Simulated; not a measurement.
# Li3MnP2 (P-4m2): reference runs

Aim: a first look at Li3MnP2 with PBE, on the cell as given and on a disturbed one.

Program: an electronic-structure code. These are calculated values, not measurements. Logs are shortened: lines on timing, memory, paths and dates and some standing lists are left out, and cuts for length are marked.

### 1 The structure

It takes space group P-4m2 (No. 115, tetragonal). The conventional cell has a = 3.958 Å, b = 3.958 Å, c = 5.626 Å, α = 90.00°, β = 90.00°, γ = 90.00°. Mn (site symmetry -4m2) has 4 P at 2.31 Å as nearest neighbours. P (site symmetry 2mm) has 2 Mn at 2.31 Å and 6 Li at 2.31 to 2.56 Å as nearest neighbours. Around Li (site symmetry -4m2) lie 4 P at 2.31 Å. Around Li (site symmetry -4m2) lie 4 P at 2.56 Å and 6 Li at 2.80 to 2.81 Å. Around Li (site symmetry -4m2) lie 4 P at 2.56 Å and 4 Li at 2.80 Å and 2 Mn at 2.81 Å.

The cell comes from a database or a generator and needn't be the stable form of this composition.

### 2 Single point, PBE, collinear spin, ferromagnetic start

input.yaml reads:

```yaml
crystal:
  lattice:
    - [3.958022, 0.0, 0.0]
    - [0.0, 3.958022, 0.0]
    - [0.0, 0.0, 5.626218]
  atoms:
    - { symbol: Mn, position: [0.0, 0.0, 0.5], spin: 4.0 }
    - { symbol: P, position: [0.5, 0.0, 0.710888] }
    - { symbol: P, position: [0.0, 0.5, 0.289112] }
    - { symbol: Li, position: [0.5, 0.5, 0.5] }
    - { symbol: Li, position: [0.5, 0.5, 0.0] }
    - { symbol: Li, position: [0.0, 0.0, 0.0] }
hamiltonian:
  xc: pbe
  pseudopotentials: { kind: paw }
magnetization:
  spin_polarized: true
kpoints:
  mp_grid: { grid: [7, 7, 5] }
scf:
  occupations: { method: fermi_dirac, width: 0.05 }
output:
  forces: true
  stress: true
  eigenvalues: true
```

Potentials or basis: built-in PAW.

Started as:

```console
$ dft run input.yaml --threads 2 --pin off --max-ram 5120MiB --backend cpu --events-out ev --progress --plain --runs-dir out
```

The program printed:

```text
Warning: RAYON_NUM_THREADS=2 ignored (pool sized by the plan → 2); use --threads N
Engine: dft, x86_64-unknown-linux-gnu
Pseudopotentials: kind: paw
Pseudopotential: Mn, paw, valence charge 15, recommended cutoff 420 eV (normal), Mn.paw
Pseudopotential: P, paw, valence charge 5, recommended cutoff 420 eV (normal), P.paw
Pseudopotential: Li, paw, valence charge 3, recommended cutoff 420 eV (normal), Li.paw
Functional definition: PBE
  parameter kappa = 0.804
  parameter beta = 0.06672455060314922
  exchange = pbe_x(kappa = kappa, mu = beta*pi^2/3)
  correlation = pbe_c(beta = beta)
Crystal: 6 atoms, lattice volume = 88.140 Å³
Basis set: ecut = 420 eV, 1715 PW (Γ), exchange–correlation on 54×54×80 points (8 copies of the dense FFT grid, shifted against one another)
Bands: 25, of which v1, the nominal top of the filled ones, is band 17 counted from 1 (16 counted from 0)
Symmetry: 8 space group operations
Space group: P-4m2 (ITA 115), of the structure as read, at distance tolerance 4.5e-5 Å
Magnetic group: BNS 115.283 (UNI 943), of the structure as read, at distance tolerance 4.5e-5 Å
k-points: 30 of 245 (time reversal used)
Non-local potential: Mn, projectors of the file, l = 0: 3, l = 1: 2, l = 2: 3, l = 3: 1
Non-local potential: P, projectors of the file, l = 0: 2, l = 1: 2, l = 2: 2
Non-local potential: Li, projectors of the file, l = 0: 3, l = 1: 2, l = 2: 1
PAW form: soft (Blöchl's): semilocal exchange-correlation on the pseudo side does not see the compensation charge
PAW one-centre angular grid: Mn, 590 points (default); XC on 64 Gauss nodes
PAW one-centre angular grid: P, 110 points (default); XC on 64 Gauss nodes
PAW one-centre angular grid: Li, 110 points (default); XC on 64 Gauss nodes
Initial density: superposition of atomic densities (chi_scale 0.1, normalization cell, long waves kept (reshape's long-wave potential 0.01 eV rms))
Starting moments: Σ|m| = 4 μB on 1 of 6 sites
Initial wavefunctions: pseudopotential atomic-orbital guess
Functional: x = pbe(κ = 0.804, μ = 0.2195149727645171), c = pbe(β = 0.06672455060314922)
iter 1 solved again at ethr=2.52e-3 eV; its pass at ethr=3.10e-3 eV (dr2=8.56e-1 eV) is discarded
SCF iter   1: F=—  HF=-6026.902083 eV  |F-HF|=—  |Δ(HF+E_count)|=         —  Δρ=2.04e-2 (↑1.32e-2 ↓2.04e-2)  dr2=8.62e-1  dr2_m=7.84e-2  M=3.792 μB ∫|m|=3.925 μB  β_m=0.30  ethr=2.52e-3  ⟨swp⟩=1.1  Hψ=9364  notcnv=0
Mixer restart at iter 1: flushing history
preconditioner: auto → Kerker (q_TF=auto, 2.328 Å⁻¹)  [metal: Δε(μ)=0.045 eV  Ē_g=7.945 eV  σ=0.050 eV  W_gap=0.22  n_scr=20 (ndim 8)  ℏωp=17.7 eV  f_vac=0.000  D(μ)=1.71/eV (n_scr^D=6)]
spin=Collinear: Kerker preconditioning applied to the charge; magnetization (m = ρ↑ − ρ↓) channel mixes plain (no charge-response kernel on spin).
SCF iter   2: F=—  HF=-6026.971046 eV  |F-HF|=—  |Δ(HF+E_count)|=   6.90e-2  Δρ=1.72e-2 (↑1.02e-2 ↓1.72e-2)  dr2=5.85e-1  dr2_m=6.60e-2  M=3.752 μB ∫|m|=3.898 μB  β_m=0.56  ethr=2.52e-3  ⟨swp⟩=2.2  Hψ=1933  notcnv=0
SCF iter   3: F=—  HF=-6027.269145 eV  |F-HF|=—  |Δ(HF+E_count)|=   2.98e-1  Δρ=7.89e-3 (↑5.86e-3 ↓7.89e-3)  dr2=1.13e-1  dr2_m=3.02e-2  M=3.582 μB ∫|m|=3.771 μB  β_m=0.82  ethr=1.72e-3  ⟨swp⟩=3.4  Hψ=2859  notcnv=0  defer=2
SCF iter   4: F=—  HF=-6027.232587 eV  |F-HF|=—  |Δ(HF+E_count)|=   3.66e-2  Δρ=6.24e-3 (↑1.91e-3 ↓6.24e-3)  dr2=5.95e-2  dr2_m=4.56e-3  M=3.515 μB ∫|m|=3.712 μB  β_m=0.87  ethr=3.32e-4  ⟨swp⟩=3.1  Hψ=3085  notcnv=0  defer=63
SCF iter   5: F=—  HF=-6027.260371 eV  |F-HF|=—  |Δ(HF+E_count)|=   2.78e-2  Δρ=4.25e-3 (↑4.25e-3 ↓2.04e-3)  dr2=3.55e-3  dr2_m=7.38e-3  M=3.569 μB ∫|m|=3.764 μB  β_m=0.72  ethr=1.75e-4  ⟨swp⟩=2.4  Hψ=2842  notcnv=0  defer=97
SCF iter   6: F=—  HF=-6027.256368 eV  |F-HF|=—  |Δ(HF+E_count)|=   4.00e-3  Δρ=1.53e-3 (↑5.93e-4 ↓1.53e-3)  dr2=2.21e-3  dr2_m=7.20e-4  M=3.571 μB ∫|m|=3.766 μB  β_m=0.86  ethr=1.04e-5  ⟨swp⟩=2.0  Hψ=3001  notcnv=0  defer=102
SCF iter   7: F=—  HF=-6027.257896 eV  |F-HF|=—  |Δ(HF+E_count)|=   1.53e-3  Δρ=5.10e-4 (↑5.10e-4 ↓2.38e-4)  dr2=5.02e-4  dr2_m=1.83e-5  M=3.591 μB ∫|m|=3.787 μB  β_m=0.93  ethr=6.49e-6  ⟨swp⟩=2.1  Hψ=2441  notcnv=0  defer=102
SCF iter   8: F=—  HF=-6027.257883 eV  |F-HF|=—  |Δ(HF+E_count)|=   1.22e-5  Δρ=5.07e-5 (↑3.94e-5 ↓5.07e-5)  dr2=1.12e-5  dr2_m=1.65e-7  M=3.591 μB ∫|m|=3.787 μB  β_m=0.97  ethr=1.48e-6  ⟨swp⟩=2.3  Hψ=2216  notcnv=0  defer=102
SCF iter   9: F=—  HF=-6027.257893 eV  |F-HF|=—  |Δ(HF+E_count)|=   9.30e-6  Δρ=3.24e-5 (↑2.96e-5 ↓3.24e-5)  dr2=4.21e-6  dr2_m=9.36e-9  M=3.592 μB ∫|m|=3.787 μB  β_m=0.97  ethr=3.28e-8  ⟨swp⟩=2.0  Hψ=2014  notcnv=0  defer=102
SCF iter  10: F=—  HF=-6027.257893 eV  |F-HF|=—  |Δ(HF+E_count)|=   2.50e-7  Δρ=4.35e-6 (↑3.36e-6 ↓4.35e-6)  dr2=2.32e-8  dr2_m=8.25e-9  M=3.592 μB ∫|m|=3.787 μB  β_m=0.98  ethr=1.24e-8  ⟨swp⟩=2.0  Hψ=1927  notcnv=0  defer=102
SCF iter  11: F=-6027.257893 eV  HF=-6027.257893 eV  |F-HF|=2.20e-8  |Δ(HF+E_count)|=   1.22e-8  Δρ=3.82e-6 (↑8.73e-7 ↓3.82e-6)  dr2=2.60e-8  dr2_m=2.32e-9  M=3.592 μB ∫|m|=3.787 μB  ethr=6.82e-11  ⟨swp⟩=8.2  Hψ=7488  notcnv=0
SCF 1 converged in 11 iterations: F = -6027.257893 eV  dr2 = 2.60e-8
SCF converged after 11 iterations
Magnetization: 3.5917 μB (18.7959 up, 15.2041 down)
Absolute magnetization: 3.7875 μB (∫|ρ↑−ρ↓|, with the PAW one-centre terms)
Spin contamination: 0.1388 ħ² per cell (⟨S²⟩ above its minimum at these occupations)
Per-site moments (μB) at R_I (Å): [(2.9770298740977386, 0.951818271698251), (-0.0038871605502704075, 0.951818271698251), (-0.0038871605502703334, 0.951818271698251), (0.0039754439563286234, 0.951818271698251), (0.04302401919332938, 1.0567035390502184), (0.017169299914109242, 1.0567035390502184)]
Free energy (F): -6027.257893 eV
Harris-Foulkes:  -6027.257893 eV  (|F-HF|=2.20e-8)
Internal energy: -6027.237953 eV  (E = F + TS)
E sigma→0 (E₀):  -6027.247923 eV
Entropy (-TS):   -0.019940 eV (-3.323 meV/atom)
Fermi energy:    6.557833 eV
--- Per-component energies (eV) ---
  E_band       = -583.395989
  E_kinetic    = 515.250921
  E_local      = -3524.811558  (includes V_loc(G=0)·N_el)
  E_nonlocal   = 213.698965
  E_hartree    = 1438.935388
  E_xc         = -271.144929
  E_vxc        = -311.490321  (∫ρ·V_xc dr)
  E_paw        = -2503.595681  (= ΣΔE_a)
  E_vpaw       = -353.925312  (= ΣTr[D̂ρ^β])
  E_aug_tail   = 0.000017  (compensation charges beyond the density's cutoff)
  E_ewald      = -1895.571077
  E_smearing   = -0.019940  (= −TS)
  E_closure    = 0.000000  (closes the sum)
  Σ components = -6027.257893   (vs F -6027.257893, Δ=0.00e0)
--- Forces (eV/Å), atoms counted from 1 ---
  atom   1  Mn    -0.00000000     0.00000000     0.00000000
  atom   2  P      0.00000000     0.00000000     0.98677064
  atom   3  P     -0.00000000     0.00000000    -0.98677064
  atom   4  Li    -0.00000000     0.00000000     0.00000000
  atom   5  Li     0.00000000     0.00000000     0.00000000
  atom   6  Li    -0.00000000     0.00000000     0.00000000
  max |Σ_I F_I| component: 7.29e-17 eV/Å
--- Stress (GPa, compression-positive) ---
        5.996434       0.000000      -0.000000
        0.000000       5.996434       0.000000
       -0.000000       0.000000       4.703236
  P = ⅓ Tr σ = 5.5654 GPa (55.654 kbar)
--- Band table (eV; the first three rows and the last of 60) ---
  k-point 0 ↑: bands = ["-74.5839", "-43.3735", "-43.3147", "-43.3147", "-39.4581", "-39.2533", "-38.3870", "-4.6798", "-3.2558", "2.0732", "2.7897", "2.7897", "2.8703", "3.9805", "4.2995", "4.2995", "4.7623", "8.0019", "8.0019", "8.0379", "8.8092", "9.9620", "10.8004", "10.8004", "10.8393"]
  k-point 1 ↑: bands = ["-74.5839", "-43.3736", "-43.3147", "-43.3147", "-39.4581", "-39.2533", "-38.3870", "-4.6203", "-3.3554", "2.1245", "2.7655", "2.7655", "2.8280", "3.9810", "4.3967", "4.3967", "4.9093", "7.5786", "7.6751", "7.6751", "9.0411", "10.5311", "10.9439", "11.3308", "11.3308"]
  k-point 2 ↑: bands = ["-74.5839", "-43.3736", "-43.3147", "-43.3147", "-39.4580", "-39.2532", "-38.3871", "-4.5016", "-3.5371", "2.2270", "2.7296", "2.7296", "2.7397", "3.9819", "4.5697", "4.5697", "5.1688", "7.0492", "7.2285", "7.2285", "9.7840", "10.8198", "10.9066", "11.3297", "12.4029"]
  k-point 29 ↓: bands = ["-71.1809", "-40.0027", "-40.0025", "-40.0024", "-39.4451", "-39.2223", "-38.3888", "-3.2569", "-3.1955", "2.2406", "2.9236", "3.3005", "3.7250", "3.8562", "4.4850", "6.6055", "6.6378", "7.0137", "7.1695", "8.0949", "10.9447", "11.0849", "13.1271", "13.4520", "13.8426"]
```

Run time: 19 s. Hardware: 2 threads of Intel Xeon at 2.50GHz (Skylake/Cascade Lake), shared host; peak memory 0.43 GiB.

What came out:

* Free energy: -6027.2579 eV
* Pressure: 5.6 GPa
* Largest force: 0.987 eV/Å
* Band gap on the k mesh: none (metal or under the smearing width)
* Net moment: 3.59 μB per cell
* Absolute moment: 3.79 μB per cell
* Site moments: Mn +2.98; P -0.00; Li +0.00, +0.04, +0.02 μB

Forces in eV/Å, atoms in the order of the input:
```
Mn   0.000  0.000  0.000
P    0.000  0.000  0.987
P    0.000  0.000 -0.987
Li   0.000  0.000  0.000
Li   0.000  0.000  0.000
Li   0.000  0.000  0.000
```

Caveat: a cell with one magnetic atom can't hold antiferromagnetic order, which such compounds often take.

### 3 Single point, PBE, collinear spin, ferromagnetic start (atoms moved at random, drawn with an rms of 0.05 Å)

input.yaml reads:

```yaml
crystal:
  lattice:
    - [3.958022, 0.0, 0.0]
    - [0.0, 3.958022, 0.0]
    - [0.0, 0.0, 5.626218]
  atoms:
    - { symbol: Mn, position: [0.013382, -0.009548, 0.506282], spin: 4.0 }
    - { symbol: P, position: [0.513275, -0.009163, 0.708818] }
    - { symbol: P, position: [-0.01422, 0.497648, 0.281547] }
    - { symbol: Li, position: [0.508196, 0.504772, 0.503231] }
    - { symbol: Li, position: [0.506436, 0.495897, 0.00352] }
    - { symbol: Li, position: [-0.00253, 0.000149, 0.000959] }
hamiltonian:
  xc: pbe
  pseudopotentials: { kind: paw }
magnetization:
  spin_polarized: true
kpoints:
  mp_grid: { grid: [7, 7, 5] }
scf:
  occupations: { method: fermi_dirac, width: 0.05 }
output:
  forces: true
  stress: true
  eigenvalues: true
  write_density: true
  write_potential: true
  elf: true
  volumetric_format: npy
```

Potentials or basis: built-in PAW.

Started as:

```console
$ dft run input.yaml --threads 2 --pin off --max-ram 5120MiB --backend cpu --events-out ev --progress --plain --runs-dir out
```

It took 84 s on 2 threads of Intel Xeon at 2.50GHz (Skylake/Cascade Lake), shared host; peak memory 0.7 GiB.

Results (log left out):

| Property | Result |
| --- | --- |
| Free energy | -6027.2143 eV |
| Pressure | 5.6 GPa |
| Largest force | 1.329 eV/Å |
| Band gap on the k mesh | none (metal or under the smearing width) |
| Net moment | 3.63 μB per cell |
| Absolute moment | 3.83 μB per cell |
| Site moments | Mn +3.00; P -0.01; Li +0.00, +0.04, +0.02 μB |

Forces on the atoms (eV/Å):
```
Mn  -0.133  0.234 -0.570
P   -0.122  0.340  1.278
P    0.700 -0.154 -0.461
Li  -0.357 -0.381 -0.159
Li  -0.183 -0.009 -0.100
Li   0.094 -0.030  0.012
```

Stress tensor (GPa, compression positive):
```
 6.81 -0.02 -0.59
-0.02  5.19  0.91
-0.59  0.91  4.84
```

Levels at points of the mesh, in eV from the Fermi level:
Spin up:
| k point | band 15 | band 16 | band 17 | band 18 | band 19 | band 20 | band 21 | band 22 | band 23 | band 24 |
| --- | --- | --- | --- | --- | --- | --- | --- | --- | --- | --- |
| (0.00, 0.00, 0.00) | -2.28 | -2.16 | -1.82 | 1.35 | 1.41 | 1.47 | 2.27 | 3.43 | 4.23 | 4.29 |
Spin down:
```
           k point  band 11  band 12  band 13  band 14  band 15  band 16  band 17  band 18  band 19  band 20
(0.00, 0.00, 0.00)    -2.85    -2.70    -2.42    -1.61    -1.53     0.44     0.76     1.93     2.68     2.88
```

Caveat: a cell with one magnetic atom can't hold antiferromagnetic order, which such compounds often take.
